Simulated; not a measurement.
# GaNHS (doublet): trial inputs and their diagnosis

2 inputs are run for GaNHS (doublet) as typed; the log has to tell whether the result can be used and what must change.

Method: the settings change from run to run; program: unnamed code, Gaussian basis.

26 further runs of the same task are left out: 7 for a known fault of the program, 10 that didn't finish, 9 set aside as unsound or not needed. Runs told in other sessions of the task aren't counted.

### 1 What is computed

The geometry is a PBE0/def2-TZVP stationary point (not a proven minimum) of the parent state, kept for this charge and spin. No spin-orbit coupling is included. The filled d shell of Ga may be among the frozen orbitals whatever the setting's name suggests.

4 atoms, charge 0, spin multiplicity 2.

Atoms are counted from 1 here; the program's logs count them from 0.

Bond lengths: N1–Ga2 1.958 Å, N1–H4 1.030 Å, Ga2–S3 2.153 Å. Angles: Ga2–N1–H4 113.3°, N1–Ga2–S3 92.6°.

### 2 Attempt 1

Contents of in.yaml:

```yaml
crystal:
  periodic: [false, false, false]
  atoms:
    - {symbol: N, position_ang: [0.000000, -1.403476, 1.173608]}
    - {symbol: Ga, position_ang: [0.000000, 0.426448, 0.478262]}
    - {symbol: S, position_ang: [0.000000, -0.247562, -1.566231]}
    - {symbol: H, position_ang: [0.000000, -2.120276, 0.433493]}
basis:
  gaussian: {orbitals: def2-SVP}
magnetization: {spin_polarized: false, initial_magnetization: 1}
correlation: {method: fic_mrcisd_q, electrons: outside_noble_gas, active_space: {window: {electrons: 3, orbitals: 3}, states: [{multiplicity: 2, irrep: E1u, weights: [1]}]}}
scf: {lower_state_search: off}
```

On the command line:

```console
$ dft run in.yaml --threads 1 --pin off --events-out ev --progress --plain --max-ram 2393MiB
```

The log of the run:

```text
Functional definition: HF
  name "HF"
  cite "Fock, Z. Phys. 61, 126 (1930) doi:10.1007/BF01340294"
  parent pbe
  exchange = exact_x
  correlation = 0
these checks for a lower state are left out or cut short: stability, starts, cluster_reference, orbital_swaps, neighbouring_geometries, increment
the irreps are read with x along [0.000, 1.000, 0.000], y along [0.000, 0.000, 1.000] and z along [1.000, 0.000, 0.000] of the geometry given
1181 factors; integrals over basis functions are off by at most 2.3e-7 eV
mean field evaluation 1: about -64628.0154 eV, gradient 3.8e1 eV
mean field evaluation 2: about -64628.0448 eV, gradient 3.8e1 eV
mean field evaluation 4: about -64632.5943 eV, gradient 4.9e0 eV
mean field evaluation 8: about -64633.0543 eV, gradient 1.4e0 eV
mean field evaluation 16: about -64633.8927 eV, gradient 9.2e-3 eV
mean field -64633.89266940 eV, -2375.2517451746 hartree, gradient 2.4e-6 eV, S^2 0.750000; 0 other end points of the search recorded, 0 dependent functions left out
reference -64633.89266940 eV, -2375.2517451746 hartree; 28, 27 occupied and 41, 42 virtual orbitals, 1181 factors
Error: the irrep E1u is not accepted for these orbitals, which take A', A'', or 1 to 2
```

Wall time 2.2 s (1 thread of Arm Neoverse N1, shared host).

**Diagnosis.** The run stopped with an error. The symmetry label isn't among those of the (sub)group in which the program labels its orbitals. Fix: name an irrep that the log lists.

### 3 Attempt 2

Contents of in.yaml:

```yaml
crystal:
  periodic: [false, false, false]
  atoms:
    - {symbol: N, position_ang: [0.000000, -1.403476, 1.173608]}
    - {symbol: Ga, position_ang: [0.000000, 0.426448, 0.478262]}
    - {symbol: S, position_ang: [0.000000, -0.247562, -1.566231]}
    - {symbol: H, position_ang: [0.000000, -2.120276, 0.433493]}
basis:
  gaussian: {orbitals: cc-pVDZ, point_charges: [{charge: -1.00, position_ang: [3.328, -0.589, 0.945]}]}
magnetization: {spin_polarized: false, initial_magnetization: 1}
correlation: {method: ccsd_t, frozen_orbitals: {"N": 20}}
scf: {lower_state_search: full}
```

Launched as before.

The log of the run:

```text
Functional definition: HF
  name "HF"
  cite "Fock, Z. Phys. 61, 126 (1930) doi:10.1007/BF01340294"
  parent pbe
  exchange = exact_x
  correlation = 0
Error: "frozen_orbitals" has no count for Ga
```

Wall time 0.06 s (1 thread of Arm Neoverse N1, shared host).

Diagnosis: The run was refused. The frozen-orbital counts are incomplete or too large. Fix: leave frozen_orbitals out, or give each element a count that its core has.

### 4 Summary

```
attempt                    level                ended                                                                                            cause    time
      1   MRCISD+Q(3,3)/def2-SVP  stopped by an error  the symmetry label isn't among those of the (sub)group in which the program labels its orbitals   2.2 s
      2  CCSD(T) on ROHF/cc-pVDZ              refused                                            the frozen-orbital counts are incomplete or too large  0.06 s
```

1 stopped by an error, 1 refused.
